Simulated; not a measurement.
# SbAs: energies, forces and stress near the listed structure, part 2 of 2

How do energy, forces, pressure and gap of SbAs change under moves of single atoms, further strains and shifts? Each case is one self-consistent run.

DFT PBE, scalar-relativistic, plane waves, PAW.

## (9) A distortion that keeps the symmetry

Against the listed cell: strain xx, yy, zz, yz, xz, xy = -0.3, -0.3, -6.3, +0.0, +0.0, +0.0 %.

Contents of input.yaml:

```yaml
crystal:
  lattice:
    - [2.0061872992, 1.1582727772, 3.3838140042]
    - [-2.0061872992, 1.1582727772, 3.3838140042]
    - [0.0, -2.3165455546, 3.3838140042]
  atoms:
    - { symbol: Sb, position: [0.5, 0.5, 0.5] }
    - { symbol: As, position: [0.0, 0.0, 0.0] }
basis:
  ecutwfc: 420
kpoints:
  mp_grid: { grid: [12, 12, 12] }
hamiltonian:
  xc: pbe
scf:
  occupations: { method: gaussian, width: 0.1 }
output:
  forces: true
  stress: true
  eigenvalues: true
  write_density: true
  write_potential: true
  elf: true
  volumetric_format: npy
```

The run is started by

```sh
$ dft run input.yaml --threads 1 --pin off --max-ram 1331MiB --backend cpu --events-out ev --progress --plain --runs-dir out
```

Log (excerpt; [...] marks lines left out):

```text
Warning: RAYON_NUM_THREADS=1 ignored (pool sized by the plan → 1); use --threads N
[...]
Pseudopotentials: kind: paw
Pseudopotential: Sb, paw, valence charge 15, recommended cutoff 420 eV (normal), Sb.paw
Pseudopotential: As, paw, valence charge 15, recommended cutoff 420 eV (normal), As.paw
Functional definition: PBE
[...]
Crystal: 2 atoms, lattice volume = 47.178 Å³
Basis set: ecut = 420 eV, 917 PW (Γ), exchange–correlation on 60×60×60 points (8 copies of the dense FFT grid, shifted against one another)
Bands: 19, of which v1, the nominal top of the filled ones, is band 15 counted from 1 (14 counted from 0)
Symmetry: 12 space group operations
Space group: R-3m (ITA 166), of the structure as read, at distance tolerance 3.6e-5 Å
k-points: 189 of 1728
[...]
SCF iter   1: F=—  HF=-11340.474756 eV  |F-HF|=—  |Δ(HF+E_count)|=         —  Δρ=1.29e-3  dr2=1.41e-3  ethr=1.77e-3  ⟨swp⟩=5.6  Hψ=17376  notcnv=0
[...]
SCF iter   6: F=-11340.473725 eV  HF=-11340.473725 eV  |F-HF|=5.42e-9  |Δ(HF+E_count)|=   6.14e-9  Δρ=5.83e-6  dr2=7.53e-9  ethr=3.33e-10  ⟨swp⟩=9.2  Hψ=25299  notcnv=0
[...]
SCF converged after 6 iterations
Free energy (F): -11340.473725 eV
[...]
E sigma→0 (E₀):  -11340.471115 eV
Entropy (-TS):   -0.005221 eV (-2.610 meV/atom)
Fermi energy:    11.544030 eV
[...]
--- Forces (eV/Å), atoms counted from 1 ---
  atom   1  Sb    -0.00000000     0.00000000    -0.00000000
  atom   2  As     0.00000000     0.00000000     0.00000000
[...]
--- Stress (GPa, compression-positive) ---
        4.717195      -0.000000       0.000000
        0.000000       4.717195       0.000000
        0.000000       0.000000       3.759114
  P = ⅓ Tr σ = 4.3978 GPa (43.978 kbar)
--- Band table (eV; the first three rows and the last of 189) ---
  k-point 0: bands = ["-24.2607", "-24.2607", "-24.2585", "-24.2507", "-24.2507", "-17.8188", "-17.8185", "-17.8185", "-17.8169", "-17.8169", "-2.4873", "6.8592", "9.3560", "9.7790", "9.7790", "15.3347", "15.3347", "15.4895", "16.5383"]
[...]
```

Wall time 6.9 s (1 thread of an x86-64 CPU, shared host); peak memory 0.48 GiB.

The maps below are laid out on this run's own conventional cell (a, b, c = 4.012, 4.012, 10.151 Å).

Density in a lattice plane of the grid's cell (edges 4.01 and 10.15 Å, at 0.000 of the third edge), which holds Sb and As.

Ten even steps from '0' (0.03 e/Å³) to '9' (33.84 e/Å³):
```
1000000000
0000000000
0000000000
0000000000
0000000000
0000000000
0000000000
0000000000
1000000000
6200000002
1000000000
0000000000
0000000000
0000000000
0000000000
0000000000
0000000000
0000000000
1000000000
9300000003
```
Columns run along the first of these edges and rows up along the second, over one cell in 10 and 20 even steps from the bottom left corner. Atoms in the plane (fractional): Sb at (0.00, 0.50), As at (0.00, 0.00).

ELF in the same plane.

Values, 12 rows by 6 columns:
```
0.62 0.61 0.40 0.34 0.40 0.61
0.16 0.18 0.39 0.40 0.39 0.18
0.03 0.09 0.39 0.56 0.39 0.09
0.16 0.18 0.46 0.59 0.46 0.18
0.33 0.39 0.39 0.37 0.39 0.39
0.00 0.20 0.38 0.10 0.38 0.20
0.33 0.39 0.39 0.37 0.39 0.39
0.16 0.18 0.46 0.59 0.46 0.18
0.03 0.09 0.39 0.56 0.39 0.09
0.16 0.18 0.39 0.40 0.39 0.18
0.62 0.61 0.40 0.34 0.40 0.61
0.42 0.56 0.45 0.10 0.45 0.56
```
Columns run along the first of these edges and rows up along the second, over one cell in 6 and 12 even steps from the bottom left corner. Atoms in the plane (fractional): Sb at (0.00, 0.50), As at (0.00, 0.00).

Both are smooth fields of the valence electrons: close to the nuclei they are not physical.

The highest ELF values outside the cores: 0.66 in the shell around As, 0.9 Å from As.

## (10) A distortion that keeps the symmetry

The change: strain xx, yy, zz, yz, xz, xy = +0.0, +0.0, +1.5, +0.0, +0.0, +0.0 %.

Contents of input.yaml:

```yaml
crystal:
  lattice:
    - [2.0123463107, 1.1618286842, 3.665792484]
    - [-2.0123463107, 1.1618286842, 3.665792484]
    - [0.0, -2.3236573685, 3.665792484]
  atoms:
    - { symbol: Sb, position: [0.5, 0.5, 0.5] }
    - { symbol: As, position: [0.0, 0.0, 0.0] }
basis:
  ecutwfc: 420
kpoints:
  mp_grid: { grid: [12, 12, 12] }
hamiltonian:
  xc: pbe
scf:
  occupations: { method: gaussian, width: 0.1 }
output:
  forces: true
  stress: true
  eigenvalues: true
```

The run is started by

```sh
$ dft run input.yaml --threads 1 --pin off --max-ram 1331MiB --backend cpu --events-out ev --progress --plain --runs-dir out
```

Log (excerpt; [...] marks lines left out):

```text
Warning: RAYON_NUM_THREADS=1 ignored (pool sized by the plan → 1); use --threads N
[...]
[... 4 set-up lines as earlier in the session ...]
[...]
Crystal: 2 atoms, lattice volume = 51.424 Å³
Basis set: ecut = 420 eV, 1003 PW (Γ), exchange–correlation on 60×60×60 points (8 copies of the dense FFT grid, shifted against one another)
Bands: 19, of which v1, the nominal top of the filled ones, is band 15 counted from 1 (14 counted from 0)
[... 1 set-up line as earlier in the session ...]
Space group: R-3m (ITA 166), of the structure as read, at distance tolerance 3.7e-5 Å
k-points: 189 of 1728
[...]
SCF iter   1: F=—  HF=-11340.460831 eV  |F-HF|=—  |Δ(HF+E_count)|=         —  Δρ=1.00e-3  dr2=9.03e-4  ethr=1.77e-3  ⟨swp⟩=5.7  Hψ=17428  notcnv=0
[...]
SCF iter   6: F=-11340.459692 eV  HF=-11340.459692 eV  |F-HF|=7.95e-9  |Δ(HF+E_count)|=   2.02e-7  Δρ=6.50e-6  dr2=3.34e-8  ethr=3.33e-10  ⟨swp⟩=5.4  Hψ=14671  notcnv=0
[...]
SCF converged after 6 iterations
Free energy (F): -11340.459692 eV
[...]
E sigma→0 (E₀):  -11340.457637 eV
Entropy (-TS):   -0.004110 eV (-2.055 meV/atom)
Fermi energy:    10.072780 eV
[...]
--- Forces (eV/Å), atoms counted from 1 ---
  atom   1  Sb     0.00000000     0.00000000    -0.00000000
  atom   2  As    -0.00000000     0.00000000    -0.00000000
[...]
--- Stress (GPa, compression-positive) ---
       -0.590191       0.000000      -0.000000
        0.000000      -0.590191       0.000000
       -0.000000       0.000000      -4.920892
  P = ⅓ Tr σ = -2.0338 GPa (-20.338 kbar)
--- Band table (eV; the first three rows and the last of 189) ---
  k-point 0: bands = ["-25.5867", "-25.5818", "-25.5818", "-25.5599", "-25.5599", "-19.1610", "-19.1551", "-19.1551", "-19.1542", "-19.1542", "-3.1577", "4.7975", "7.5564", "8.9069", "8.9069", "13.5831", "13.5831", "14.0899", "14.8310"]
[...]
```

Run time: 4.7 s. Hardware: 1 thread of an x86-64 CPU, shared host; peak memory 0.5 GiB.

## (11) A distortion of lower symmetry

Against the listed cell: strain xx, yy, zz, yz, xz, xy = -4.9, -3.7, -3.1, +0.3, -0.3, +0.4 %.

Changes to input.yaml since step 10:

```diff
@@ -2,5 +2,5 @@
   lattice:
-    - [2.0123463107, 1.1618286842, 3.665792484]
-    - [-2.0123463107, 1.1618286842, 3.665792484]
-    - [0.0, -2.3236573685, 3.665792484]
+    - [1.9094789942, 1.1355737614, 3.4999416598]
+    - [-1.9196952029, 1.1214845194, 3.510166424]
+    - [-0.0173097459, -2.2286653672, 3.4959202417]
   atoms:
```

The run is started by

```sh
$ dft run input.yaml --threads 1 --pin off --max-ram 1331MiB --backend cpu --events-out ev --progress --plain --runs-dir out
```

Log (excerpt; [...] marks lines left out):

```text
Warning: RAYON_NUM_THREADS=1 ignored (pool sized by the plan → 1); use --threads N
[...]
[... 4 set-up lines as earlier in the session ...]
[...]
Crystal: 2 atoms, lattice volume = 45.018 Å³
Basis set: ecut = 420 eV, 891 PW (Γ), exchange–correlation on 60×60×60 points (8 copies of the dense FFT grid, shifted against one another)
Bands: 19, of which v1, the nominal top of the filled ones, is band 15 counted from 1 (14 counted from 0)
[... 1 set-up line as earlier in the session ...]
Space group: P-1 (ITA 2), of the structure as read, at distance tolerance 3.6e-5 Å
k-points: 868 of 1728
[...]
SCF iter   1: F=—  HF=-11340.356568 eV  |F-HF|=—  |Δ(HF+E_count)|=         —  Δρ=1.45e-3  dr2=1.69e-3  ethr=1.77e-3  ⟨swp⟩=5.4  Hψ=78990  notcnv=0
[...]
SCF iter   6: F=-11340.355570 eV  HF=-11340.355570 eV  |F-HF|=5.76e-9  |Δ(HF+E_count)|=   1.61e-8  Δρ=6.00e-6  dr2=8.77e-9  ethr=2.33e-10  ⟨swp⟩=2.4  Hψ=57899  notcnv=0
[...]
SCF converged after 6 iterations
Free energy (F): -11340.355570 eV
[...]
E sigma→0 (E₀):  -11340.353647 eV
Entropy (-TS):   -0.003847 eV (-1.923 meV/atom)
Fermi energy:    12.301907 eV
[...]
--- Forces (eV/Å), atoms counted from 1 ---
  atom   1  Sb     0.00000000     0.00000000     0.00000000
  atom   2  As     0.00000000     0.00000000     0.00000000
[...]
--- Stress (GPa, compression-positive) ---
       10.324459      -0.509903       0.690032
       -0.509903       8.793396      -0.916160
        0.690032      -0.916160       6.130690
  P = ⅓ Tr σ = 8.4162 GPa (84.162 kbar)
--- Band table (eV; the first three rows and the last of 868) ---
  k-point 0: bands = ["-23.5385", "-23.5361", "-23.5342", "-23.5117", "-23.5106", "-17.0663", "-17.0622", "-17.0604", "-17.0581", "-17.0560", "-2.0885", "7.7871", "9.3397", "10.8687", "10.9053", "16.1008", "16.3216", "16.8079", "16.8344"]
[...]
```

Run time: 18 s. Hardware: 1 thread of an x86-64 CPU, shared host; peak memory 0.87 GiB.

## (12) Results

The summary covers parts 1 to 2.

```
step                                  case  energy (meV/atom)  pressure (GPa)  largest force (eV/Å)  gap on the mesh (eV)
   2            a change within a subgroup               +0.0             0.6                  0.16                  0.00
   5               a single atom displaced             -15.5*             0.1                  0.15                  0.00
   6                        one atom moved              -5.9*             1.8                  0.48                  0.00
   9  a distortion that keeps the symmetry              +6.5*             4.4                  0.00                  0.00
  10  a distortion that keeps the symmetry             +13.2*            -2.0                  0.00                  0.00
  11        a distortion of lower symmetry             +65.2*             8.4                  0.00                  0.00
```

Energies are counted from step 2, with the smearing taken to zero; a star marks another k mesh, which can shift energies by itself, so starred rows don't rank against the others. A gap of 0.00 means none on the mesh at this level.

In words: Among the distorted cells of the listed formula and level the largest force, 0.48 eV/Å, comes in step 6, shared by 2 atoms. The pressure is 8.4 GPa in the smallest cell and -2.0 GPa in the largest; between them shape and moved atoms count too. The distorted cells of the listed formula and level show no gap on the mesh. Spin-orbit coupling is left out for Sb.
